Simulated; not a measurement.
# Sb in [Kr] 4d10 5s2 5p3: an all-electron calculation

What are the levels of neutral antimony, how large are its shells, and how does its energy divide?

Method: non-relativistic Kohn-Sham, LDA (Slater exchange, Perdew-Zunger correlation), spin-polarised, spherical densities, point nucleus; open shells are filled with parallel spins first. Code: a radial shooting solver on a logarithmic mesh, Libxc functionals.

## Step 1: The system

| Item | Value |
| --- | --- |
| element | antimony (Z = 51) |
| charge | 0 |
| electrons | 51 |
| configuration | [Kr] 4d10 5s2 5p3 |

The outer shells:

Sb
```
[Kr] core
4d [↑↓][↑↓][↑↓][↑↓][↑↓]
5s [↑↓]
5p [↑ ][↑ ][↑ ]
```

## Step 2: Self-consistent calculation

Input:

```text
Z 51
configuration [Kr] 4d10 5s2 5p3 6s0 4f0
relativity non-relativistic
functional lda,pz
spin polarised
nucleus point
```

**Question.** What will this run give?

As calculated:

```
                        quantity                   value
                    total energy     -6310.39468 hartree
exchange-correlation share of it                  2.55 %
                            −T/E                  0.9994
          highest occupied level        5p up, -5.558 eV
    most extended occupied level  5p up, <r> = 2.89 bohr
 radius at density 0.001 e/bohr³               4.70 bohr
    maxima of the radial density                       4
         ionisation energy, NIST         8.608 (exp.) eV
```

5 principal shells are occupied and 4 maxima appear in the radial density; where shells overlap, one shows as a shoulder or not at all. The ratio −T/E is 0.9994; for a non-relativistic Coulomb system it is 1 up to the kinetic part of correlation. The top level binds by 5.558 eV, 65 % of the NIST ionisation energy of 8.608 eV; the potential of a semilocal functional falls off too fast, so its top eigenvalue is too shallow. Relativity is left out here, which matters for elements this heavy. Open shells are spherical and high-spin; term and fine-structure splittings are not resolved.

**Sources of the measured values.**

From NIST: ionisation energy of Sb 8.60839 eV.

Cost: the run behind this needed 0.2 s (wall time) on one thread (processor not recorded).
